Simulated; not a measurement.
# CH5InO3: a spread of methods and bases, part 2 of 2

Gaussian basis; the settings change from run to run.

## Step 7: B2PLYP/def2-mTZVP

Options: unrestricted orbitals.

in.yaml

```yaml
crystal:
  periodic: [false, false, false]
  atoms:
    - {symbol: C, position_ang: [0.552881, -1.720556, -0.492808]}
    - {symbol: O, position_ang: [0.559451, -0.919016, 0.660857]}
    - {symbol: In, position_ang: [-0.184631, 0.907241, 0.640758]}
    - {symbol: O, position_ang: [-0.169791, 1.999538, 2.272844]}
    - {symbol: O, position_ang: [-0.957868, 1.684082, -1.012431]}
    - {symbol: H, position_ang: [1.032805, -2.673438, -0.247365]}
    - {symbol: H, position_ang: [1.113696, -1.276702, -1.327077]}
    - {symbol: H, position_ang: [-0.461164, -1.946456, -0.850557]}
    - {symbol: H, position_ang: [-0.561130, 2.863191, 2.115740]}
    - {symbol: H, position_ang: [-0.924239, 1.082115, -1.759960]}
basis:
  gaussian: {orbitals: def2-mTZVP}
magnetization: {spin_polarized: true, initial_magnetization: 0}
hamiltonian: {xc: {name: B2PLYP}}
output: {forces: true}
```

Launch:

```sh
> dft run in.yaml --threads 4 --pin off --events-out ev --progress --plain --max-ram 10444MiB
```

The program printed (excerpt; [...] marks lines left out):

```text
Functional definition: B2PLYP
  name "B2PLYP"
  cite "Grimme, J. Chem. Phys. 124, 034108 (2006) doi:10.1063/1.2148954"
  cite "Becke, Phys. Rev. A 38, 3098 (1988) doi:10.1103/PhysRevA.38.3098"
  cite "Lee, Yang & Parr, Phys. Rev. B 37, 785 (1988) doi:10.1103/PhysRevB.37.785"
[...]
1427 factors; integrals over basis functions are off by at most 9.6e-4 eV
[...]
mean field -12415.41755103 eV, -456.2581795279 hartree, gradient 9.5e-6 eV, S^2 0.000000; 0 other end points of the search recorded, 0 dependent functions left out
8 core orbitals not correlated: weight in the atoms' cores, before any rotation towards them, 1.000 or more for the frozen orbitals, at most 0.000 for the correlated occupied ones
reference -12415.41775164 eV, -456.2581869002 hartree; 20, 20 occupied and 114, 114 virtual orbitals, 1427 factors
second order -29.71549916 eV of doubles, -0.00000000 eV of singles
[...]
Atom 0 at     0.552881    -1.720556    -0.492808 Å, force     0.033914    -0.487145    -0.569681 eV/Å
Atom 1 at     0.559451    -0.919016     0.660857 Å, force     0.179219    -0.101800     0.480060 eV/Å
Atom 2 at    -0.184631     0.907241     0.640758 Å, force     0.013281    -0.048280    -0.018356 eV/Å
Atom 3 at    -0.169791     1.999538     2.272844 Å, force     0.153068    -0.048236     0.479124 eV/Å
Atom 4 at    -0.957868     1.684082    -1.012431 Å, force    -0.202113     0.423569    -0.113507 eV/Å
Atom 5 at     1.032805    -2.673438    -0.247365 Å, force    -0.045466     0.093172    -0.017112 eV/Å
Atom 6 at     1.113696    -1.276702    -1.327077 Å, force    -0.052487    -0.032716     0.079588 eV/Å
Atom 7 at    -0.461164    -1.946456    -0.850557 Å, force     0.089860     0.027990     0.035914 eV/Å
Atom 8 at    -0.561130     2.863191     2.115740 Å, force    -0.153727     0.384692     0.004200 eV/Å
Atom 9 at    -0.924239     1.082115    -1.759960 Å, force    -0.015549    -0.211248    -0.360231 eV/Å
Dipole moment:    -0.074275    -0.098060    -0.400367 e Å
```

Run time: 6.5 s. Hardware: 4 threads of Intel Xeon 6975P-C, shared host; peak memory 0.89 GiB.

Largest force 0.750 eV/Å, dipole 2.01 D, ⟨S²⟩ 0.000.

## Step 8: SVWN5/def2-SVPD

Set apart from the defaults: unrestricted orbitals, coordinates scaled by 0.96.

in.yaml

```yaml
crystal:
  periodic: [false, false, false]
  atoms:
    - {symbol: C, position_ang: [0.530766, -1.651734, -0.473096]}
    - {symbol: O, position_ang: [0.537073, -0.882255, 0.634422]}
    - {symbol: In, position_ang: [-0.177246, 0.870952, 0.615128]}
    - {symbol: O, position_ang: [-0.163000, 1.919557, 2.181931]}
    - {symbol: O, position_ang: [-0.919553, 1.616719, -0.971934]}
    - {symbol: H, position_ang: [0.991493, -2.566500, -0.237471]}
    - {symbol: H, position_ang: [1.069148, -1.225634, -1.273994]}
    - {symbol: H, position_ang: [-0.442717, -1.868597, -0.816534]}
    - {symbol: H, position_ang: [-0.538685, 2.748663, 2.031110]}
    - {symbol: H, position_ang: [-0.887270, 1.038830, -1.689562]}
basis:
  gaussian: {orbitals: def2-SVPD}
magnetization: {spin_polarized: true, initial_magnetization: 0}
hamiltonian: {xc: {name: SVWN5}}
output: {forces: true}
```

The command is unchanged.

The program printed (excerpt; [...] marks lines left out):

```text
Functional definition: SVWN5
  name "SVWN5"
  cite "Dirac, Proc. Camb. Phil. Soc. 26, 376 (1930) doi:10.1017/S0305004100016108"
  cite "Slater, Phys. Rev. 81, 385 (1951) doi:10.1103/PhysRev.81.385"
  cite "Vosko, Wilk & Nusair, Can. J. Phys. 58, 1200 (1980) doi:10.1139/p80-159"
[...]
1397 factors; their error is unknown
[...]
mean field -12365.79743646 eV, -454.4346739512 hartree, gradient 3.9e-5 eV, S^2 0.000000; 0 other end points of the search recorded, 0 dependent functions left out
[...]
reference -12365.79749151 eV, -454.4346759743 hartree; 28, 28 occupied and 133, 133 virtual orbitals, 1397 factors
Total energy: -12365.79749151 eV, -454.4346759743 hartree
Atom 0 at     0.530766    -1.651734    -0.473096 Å, force    -0.012147     0.239651     0.305733 eV/Å
Atom 1 at     0.537073    -0.882255     0.634422 Å, force     0.774745    -0.615045     1.838479 eV/Å
Atom 2 at    -0.177246     0.870952     0.615128 Å, force     0.099672    -0.139435     0.166027 eV/Å
Atom 3 at    -0.163000     1.919557     2.181931 Å, force     1.208094    -1.392654     2.324572 eV/Å
Atom 4 at    -0.919553     1.616719    -0.971934 Å, force    -0.932805     2.659782     0.490412 eV/Å
Atom 5 at     0.991493    -2.566500    -0.237471 Å, force     0.999797    -2.083540     0.371115 eV/Å
Atom 6 at     1.069148    -1.225634    -1.273994 Å, force     1.168861     0.841424    -1.801299 eV/Å
Atom 7 at    -0.442717    -1.868597    -0.816534 Å, force    -2.087147    -0.543981    -0.817237 eV/Å
Atom 8 at    -0.538685     2.748663     2.031110 Å, force    -1.234876     2.862293    -0.297454 eV/Å
Atom 9 at    -0.887270     1.038830    -1.689562 Å, force     0.015806    -1.828494    -2.580347 eV/Å
Dipole moment:    -0.075076    -0.092426    -0.395706 e Å
```

It took 0.95 s on 4 threads of Intel Xeon 6975P-C, shared host.

Largest force 3.163 eV/Å, dipole 1.98 D, ⟨S²⟩ 0.000.

## Step 9: SVWN5/ANO-RCC-VTZP

in.yaml

```yaml
crystal:
  periodic: [false, false, false]
  atoms:
    - {symbol: C, position_ang: [0.552881, -1.720556, -0.492808]}
    - {symbol: O, position_ang: [0.559451, -0.919016, 0.660857]}
    - {symbol: In, position_ang: [-0.184631, 0.907241, 0.640758]}
    - {symbol: O, position_ang: [-0.169791, 1.999538, 2.272844]}
    - {symbol: O, position_ang: [-0.957868, 1.684082, -1.012431]}
    - {symbol: H, position_ang: [1.032805, -2.673438, -0.247365]}
    - {symbol: H, position_ang: [1.113696, -1.276702, -1.327077]}
    - {symbol: H, position_ang: [-0.461164, -1.946456, -0.850557]}
    - {symbol: H, position_ang: [-0.561130, 2.863191, 2.115740]}
    - {symbol: H, position_ang: [-0.924239, 1.082115, -1.759960]}
basis:
  gaussian: {orbitals: ANO-RCC-VTZP}
hamiltonian: {xc: {name: SVWN5}}
output: {forces: true}
```

The command is unchanged.

The program printed (excerpt; [...] marks lines left out):

```text
Functional definition: SVWN5
  name "SVWN5"
  cite "Dirac, Proc. Camb. Phil. Soc. 26, 376 (1930) doi:10.1017/S0305004100016108"
  cite "Slater, Phys. Rev. 81, 385 (1951) doi:10.1103/PhysRev.81.385"
  cite "Vosko, Wilk & Nusair, Can. J. Phys. 58, 1200 (1980) doi:10.1139/p80-159"
[...]
1764 factors; their error is unknown
[...]
mean field -167083.67404738 eV, -6140.2117678594 hartree, gradient 4.1e-5 eV, S^2 0.000000; 0 other end points of the search recorded, 0 dependent functions left out
[...]
reference -167083.67414596 eV, -6140.2117714822 hartree; 42, 42 occupied and 216, 216 virtual orbitals, 1764 factors
Total energy: -167083.67414596 eV, -6140.2117714822 hartree
Relativity: scalar
Atom 0 at     0.552881    -1.720556    -0.492808 Å, force    -0.081061     0.332145     0.194950 eV/Å
Atom 1 at     0.559451    -0.919016     0.660857 Å, force    -0.018779     0.060646     0.017715 eV/Å
Atom 2 at    -0.184631     0.907241     0.640758 Å, force     0.010929    -0.013740     0.021575 eV/Å
Atom 3 at    -0.169791     1.999538     2.272844 Å, force     0.262644    -0.695090    -0.062868 eV/Å
Atom 4 at    -0.957868     1.684082    -1.012431 Å, force     0.021229     0.367152     0.604321 eV/Å
Atom 5 at     1.032805    -2.673438    -0.247365 Å, force     0.127668    -0.222948     0.107326 eV/Å
Atom 6 at     1.113696    -1.276702    -1.327077 Å, force     0.144402     0.102080    -0.195826 eV/Å
Atom 7 at    -0.461164    -1.946456    -0.850557 Å, force    -0.243526    -0.062930    -0.078291 eV/Å
Atom 8 at    -0.561130     2.863191     2.115740 Å, force    -0.257498     0.548525    -0.131838 eV/Å
Atom 9 at    -0.924239     1.082115    -1.759960 Å, force     0.033995    -0.415838    -0.477064 eV/Å
Dipole moment:    -0.069076    -0.116298    -0.408337 e Å
```

It took 3.4 s on 4 threads of Intel Xeon 6975P-C, shared host; peak memory 0.59 GiB.

Largest force 0.746 eV/Å, dipole 2.07 D.

## Step 10: RPA/def2-mTZVP

This run has finite nuclei, a point charge of 2.00 e beside it.

Changes to in.yaml since step 9:

```diff
@@ -14,4 +14,4 @@
 basis:
-  gaussian: {orbitals: ANO-RCC-VTZP}
-hamiltonian: {xc: {name: SVWN5}}
-output: {forces: true}
+  gaussian: {orbitals: def2-mTZVP, nuclear_model: gaussian, point_charges: [{charge: 2.00, position_ang: [4.476, 0.580, -0.128]}]}
+hamiltonian: {xc: {name: HF}}
+correlation: {method: rpa}
```

The command is unchanged.

The program printed:

```text
Functional definition: HF
  name "HF"
  cite "Fock, Z. Phys. 61, 126 (1930) doi:10.1007/BF01340294"
  parent pbe
  exchange = exact_x
  correlation = 0
1427 factors; integrals over basis functions are off by at most 9.6e-4 eV
mean field evaluation 1: about -12365.7367 eV, gradient 6.2e1 eV
mean field evaluation 2: about -12365.8432 eV, gradient 6.2e1 eV
mean field evaluation 4: about -12372.6857 eV, gradient 3.4e0 eV
mean field evaluation 8: about -12372.7356 eV, gradient 2.6e-1 eV
mean field -12372.73593370 eV, -454.6896590219 hartree, gradient 1.3e-6 eV, S^2 0.000000; 0 other end points of the search recorded, 0 dependent functions left out
8 core orbitals not correlated: weight in the atoms' cores, before any rotation towards them, 1.000 or more for the frozen orbitals, at most 0.000 for the correlated occupied ones
reference -12372.73593370 eV, -454.6896590219 hartree; 20, 20 occupied and 114, 114 virtual orbitals, 1427 factors
Total energy: -12398.42432542 eV, -455.6336900053 hartree
```

Wall time 1.4 s (4 threads of Intel Xeon 6975P-C, shared host).

## Step 11: All runs side by side

```csv
level,charge,multiplicity,geometry,functions,energy (eV),time
PBE/def2-TZVPD,0,1,relaxed,258,-12429.673,1.3 s
RPBE/def2-TZVPP,0,1,shaken,244,-12438.848,1.3 s
r2SCAN0/x2c-TZVPPall,0,1,relaxed,254,-167294.987,2.9 s
BHLYP/x2c-TZVPPall,1,2,relaxed,254,-160635.002,15 s
r2SCAN/def2-TZVP,0,1,relaxed,204,-12435.716,7 s
B2PLYP/def2-mTZVP,0,1,relaxed,142,-12423.441,6.5 s
SVWN5/def2-SVPD,0,1,scaled,161,-12365.797,0.95 s
SVWN5/ANO-RCC-VTZP,0,1,relaxed,258,-167083.674,3.4 s
RPA/def2-mTZVP,0,1,"relaxed, point charge",142,-12398.424,1.4 s
```

## Step 12: Outcome

This closing draws on all 2 parts.

| quantity | value |
| --- | --- |
| runs | 9 |
| quickest | SVWN5/def2-SVPD, 0.95 s |
| slowest | BHLYP/x2c-TZVPPall, 15 s |
| spread of total energies, same state and geometry | 154871.5 eV |
| dipole, same state and geometry | 1.82 to 2.07 D |

**Reading.** BHLYP/x2c-TZVPPall took 15 times as long as SVWN5/def2-SVPD. The jobs differ in tasks and options as well as level. Total energies at one charge and spin differ by 154872 eV between levels, so only differences within one level mean anything. Some of these runs are scalar-relativistic and others not, which shifts the totals of all-electron atoms past neon by eV; core potentials, where a basis has them, take the core out of the total altogether. At the PBE0-D4/def2-TZVP geometry and in the same state, runs without warnings or point charges leave forces up to 0.75 eV/Å (B2PLYP/def2-mTZVP), against 3.2 eV/Å where the atoms were moved. At that geometry and state the dipole changes by 13 % between the lowest and highest value.
